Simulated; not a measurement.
# TiH₂ (singlet): trial inputs and their diagnosis at angle H2–Ti1–H3 = 105.3°

3 inputs are run for TiH₂ (singlet) as typed; the log has to tell whether the result can be used and what must change.

Program: an electronic-structure code, Gaussian basis. Level of theory: the settings change from run to run. These are calculated values, not measurements.

23 further runs of the same task are left out: 10 for a known fault of the program, 10 that didn't finish, 3 set aside as unsound or not needed.

## (1) What is computed

The geometry derives from a PBE0/def2-TZVP stationary point (not a proven minimum). One angle is set to the value named; bond lengths are kept.

3 atoms, charge 0, spin multiplicity 1.

Atoms are counted from 1 here; the program's logs count them from 0.

Bond lengths: Ti1–H2 1.847 Å, Ti1–H3 1.847 Å. Angles: H2–Ti1–H3 105.3°.

## (2) Try 1

File in.yaml:

```yaml
crystal:
  periodic: [false, false, false]
  atoms:
    - {symbol: Ti, position_ang: [-0.045293, 0.000000, 0.000000]}
    - {symbol: H, position_ang: [1.075492, 0.000000, -1.468580]}
    - {symbol: H, position_ang: [1.075492, 0.000000, 1.468580]}
basis:
  gaussian: {orbitals: def2-SVP}
magnetization: {spin_polarized: true, initial_magnetization: 8}
correlation: {method: mp2, electrons: outside_noble_gas}
```

Started as:

```console
> dft run in.yaml --threads 1 --pin off --events-out ev --progress --plain --max-ram 2393MiB
```

Log:

```text
Functional definition: HF
  name "HF"
  cite "Fock, Z. Phys. 61, 126 (1930) doi:10.1007/BF01340294"
  parent pbe
  exchange = exact_x
  correlation = 0
460 factors; integrals over basis functions are off by at most 6.1e-4 eV
mean field evaluation 1: about -23056.3992 eV, gradient 5.3e1 eV
mean field evaluation 2: about -23056.7956 eV, gradient 5.2e1 eV
mean field evaluation 4: about -23076.5275 eV, gradient 1.1e1 eV
mean field evaluation 8: about -23078.0992 eV, gradient 5.8e-1 eV
mean field evaluation 16: about -23078.1114 eV, gradient 6.3e-6 eV
mean field evaluation 32: about -23073.0113 eV, gradient 2.2e1 eV
mean field evaluation 64: about -23077.7605 eV, gradient 2.3e-6 eV
mean field evaluation 96: about -23078.1113 eV, gradient 8.5e-2 eV
mean field evaluation 128: about -23078.0382 eV, gradient 5.0e-1 eV
mean field evaluation 160: about -23077.6385 eV, gradient 1.5e-3 eV
mean field evaluation 192: about -23078.1050 eV, gradient 1.3e-1 eV
mean field evaluation 224: about -23077.9631 eV, gradient 2.2e-1 eV
mean field evaluation 256: about -23077.9805 eV, gradient 1.6e0 eV
mean field evaluation 288: about -23071.8093 eV, gradient 2.4e1 eV
mean field evaluation 320: about -23074.2218 eV, gradient 3.4e0 eV
mean field evaluation 352: about -23078.1114 eV, gradient 3.3e-2 eV
mean field -23078.11144924 eV, -848.1049528539 hartree, gradient 6.3e-6 eV, S^2 20.002299; 25 other end points of the search recorded, 0 dependent functions left out
reference -23078.11144924 eV, -848.1049528539 hartree; 16, 8 occupied and 25, 33 virtual orbitals, 460 factors
second order -4.02330086 eV of doubles, -0.00000000 eV of singles
Total energy: -23082.13475011 eV, -848.2528064335 hartree
```

It took 2.4 s on 1 thread of Arm Neoverse V2, shared host.

What is wrong: The run converged, which proves nothing about the input. Far too many unpaired electrons are asked for. Its energy belongs to the state of multiplicity 9, not to the singlet that was meant. To mend it, set initial_magnetization to that of the wanted state.

## (3) Try 2

File in.yaml:

```yaml
crystal:
  periodic: [false, false, false]
  atoms:
    - {symbol: Ti, position_ang: [-0.085590, 0.000000, 0.000000]}
    - {symbol: H, position_ang: [2.032357, 0.000000, -2.775176]}
    - {symbol: H, position_ang: [2.032357, 0.000000, 2.775176]}
basis:
  gaussian: {orbitals: 6-31G}
correlation: {method: fic_nevpt4_sd, electrons: outside_noble_gas, active_space: {window: {electrons: 2, orbitals: 8}}}
```

The command is unchanged.

Log (excerpt; [...] marks lines left out):

```text
Functional definition: HF
  name "HF"
  cite "Fock, Z. Phys. 61, 126 (1930) doi:10.1007/BF01340294"
  parent pbe
[...]
470 factors; integrals over basis functions are off by at most 3.8e-4 eV
[...]
mean field -23106.12453196 eV, -849.1344146558 hartree, gradient 2.2e-6 eV, S^2 0.000000; 15 other end points of the search recorded, 0 dependent functions left out; unrestricted orbitals would lower it
reference -23106.12453196 eV, -849.1344146558 hartree; 12, 12 occupied and 21, 21 virtual orbitals, 470 factors
state -23108.86064692 eV, -849.2349650259 hartree
state -23108.86064692 eV, -849.2349650259 hartree; corrected -23110.04811357 eV, -849.2786036203 hartree
the orbitals are reached from a further start. From the first start the search ends at -23108.85630828 eV, -849.2348055838 hartree
WARN: part of the search for orbitals was left unfinished (see `second_try_failure`), so a lower minimum may have been missed
WARN: 6 active orbitals are nearly empty or full. The corrections depend on them more than the energy does, and are more stable in an active space without them
Total energy: -23110.04811357 eV, -849.2786036203 hartree
```

Wall time 31 s (1 thread of Arm Neoverse V2, shared host).

**Diagnosis.** The run converged, which proves nothing about the input. The coordinates are scaled by the bohr-ångström factor. The shortest distance is 3.49 Å, against 1.85 Å in the geometry of step 1. Its energy belongs to another geometry. Fix: restore the coordinates in ångström.

## (4) Try 3

File in.yaml:

```yaml
crystal:
  periodic: [false, false, false]
  atoms:
    - {symbol: Ti, position_ang: [-0.045293, 0.000000, 0.000000]}
    - {symbol: H, position_ang: [1.075492, 0.000000, -1.468580]}
    - {symbol: H, position_ang: [1.075492, 0.000000, 1.468580]}
basis:
  gaussian: {orbitals: def2-TZVPP}
magnetization: {spin_polarized: false}
correlation: {method: ccsdtq, electrons: all, diis_vectors: 4}
```

Launched as before.

Log:

```text
Functional definition: HF
  name "HF"
  cite "Fock, Z. Phys. 61, 126 (1930) doi:10.1007/BF01340294"
  parent pbe
  exchange = exact_x
  correlation = 0
1165 factors; integrals over basis functions are off by at most 2.2e-7 eV
mean field evaluation 1: about -23108.6553 eV, gradient 3.3e1 eV
mean field evaluation 2: about -23108.6633 eV, gradient 3.3e1 eV
mean field evaluation 4: about -23113.7268 eV, gradient 1.1e1 eV
mean field evaluation 8: about -23114.4986 eV, gradient 4.2e-1 eV
mean field evaluation 16: about -23114.5331 eV, gradient 5.6e-1 eV
mean field evaluation 32: about -23114.3799 eV, gradient 2.1e0 eV
mean field evaluation 64: about -23114.7036 eV, gradient 6.1e-1 eV
mean field evaluation 96: about -23102.5492 eV, gradient 2.4e-6 eV
mean field evaluation 128: about -23114.2393 eV, gradient 1.7e0 eV
mean field evaluation 160: about -23114.6916 eV, gradient 1.5e-1 eV
mean field evaluation 192: about -23114.5307 eV, gradient 5.1e0 eV
mean field evaluation 224: about -23114.7061 eV, gradient 9.4e-3 eV
mean field evaluation 256: about -23114.2395 eV, gradient 1.1e1 eV
mean field evaluation 288: about -23114.4531 eV, gradient 7.4e-1 eV
mean field evaluation 320: about -23114.1973 eV, gradient 3.3e-4 eV
mean field evaluation 352: about -23114.0714 eV, gradient 8.9e-1 eV
mean field evaluation 384: about -23108.5169 eV, gradient 7.4e0 eV
mean field evaluation 416: about -23113.9697 eV, gradient 2.5e0 eV
mean field evaluation 448: about -23113.5366 eV, gradient 1.0e1 eV
mean field evaluation 480: about -23102.4219 eV, gradient 2.3e0 eV
mean field evaluation 512: about -23101.7684 eV, gradient 7.6e-1 eV
mean field evaluation 544: about -23101.9183 eV, gradient 3.2e-4 eV
mean field evaluation 576: about -23114.1971 eV, gradient 1.3e-1 eV
mean field -23114.70609289 eV, -849.4497812032 hartree, gradient 7.1e-6 eV, S^2 0.000000; 21 other end points of the search recorded, 0 dependent functions left out; unrestricted orbitals would lower it
mean field evaluation 608: about -23115.9182 eV, gradient 1.0e-1 eV
mean field evaluation 640: about -23114.6792 eV, gradient 1.6e-4 eV
determinant -23114.70609289 eV, -849.4497812032 hartree, with singles and doubles -23126.01158538 eV, -849.8652503892 hartree
determinant -23114.67918303 eV, -849.4487922842 hartree, with singles and doubles -23125.92150722 eV, -849.8619400777 hartree
determinant -23114.19728502 eV, -849.4310828589 hartree, with singles and doubles -23125.52855974 eV, -849.8474995242 hartree
determinant -23114.04746916 eV, -849.4255772275 hartree, with singles and doubles -23125.54982267 eV, -849.8482809225 hartree
determinant -23113.04690440 eV, -849.3888071508 hartree, with singles and doubles -23124.24624004 eV, -849.8003751444 hartree
determinant -23102.54915104 eV, -849.0030218303 hartree, with no singles and doubles
determinant -23114.70609289 eV, -849.4497812032 hartree, with singles and doubles -23125.92542922 eV, -849.8620842085 hartree
determinant -23114.67918303 eV, -849.4487922842 hartree, with singles and doubles -23125.83756753 eV, -849.8588553510 hartree
determinant -23114.19728502 eV, -849.4310828589 hartree, with singles and doubles -23125.45561343 eV, -849.8448187966 hartree
determinant -23114.04746916 eV, -849.4255772275 hartree, with singles and doubles -23125.46036924 eV, -849.8449935694 hartree
determinant -23113.04690440 eV, -849.3888071508 hartree, with singles and doubles -23124.14363598 eV, -849.7966045147 hartree
determinant -23114.70609289 eV, -849.4497812032 hartree, with singles and doubles -23125.85969554 eV, -849.8596685404 hartree
determinant -23114.67918303 eV, -849.4487922842 hartree, with singles and doubles -23125.85407839 eV, -849.8594621140 hartree
determinant -23114.19728502 eV, -849.4310828589 hartree, with singles and doubles -23125.47724767 eV, -849.8456138404 hartree
determinant -23114.04746916 eV, -849.4255772275 hartree, with singles and doubles -23125.44919520 eV, -849.8445829311 hartree
Error: SIGTERM received: run cancelled behind 657 evaluations of the mean field
```

Run time: 79 s. Hardware: 1 thread of Arm Neoverse V2, shared host.

**Diagnosis.** The run was cut at its time limit. The job is too large for the time given. Cure: a smaller basis or space, or a lower level; a longer limit helps only where the log shows it near its end.

## (5) Summary

| try | level | ended | cause | time |
| --- | --- | --- | --- | --- |
| 1 | MP2 on UHF/def2-SVP | converged | far too many unpaired electrons are asked for | 2.4 s |
| 2 | NEVPT4(SD)(2,8)/6-31G | converged | the coordinates are scaled by the bohr-ångström factor | 31 s |
| 3 | CCSDTQ on RHF/def2-TZVPP | cut at its time limit | the job is too large for the time given | 79 s |

2 converged, 1 cut at its time limit. The input that converges on a wrong geometry or spin is the dangerous one: no error points at it, so geometry and ⟨S²⟩ have to be checked.
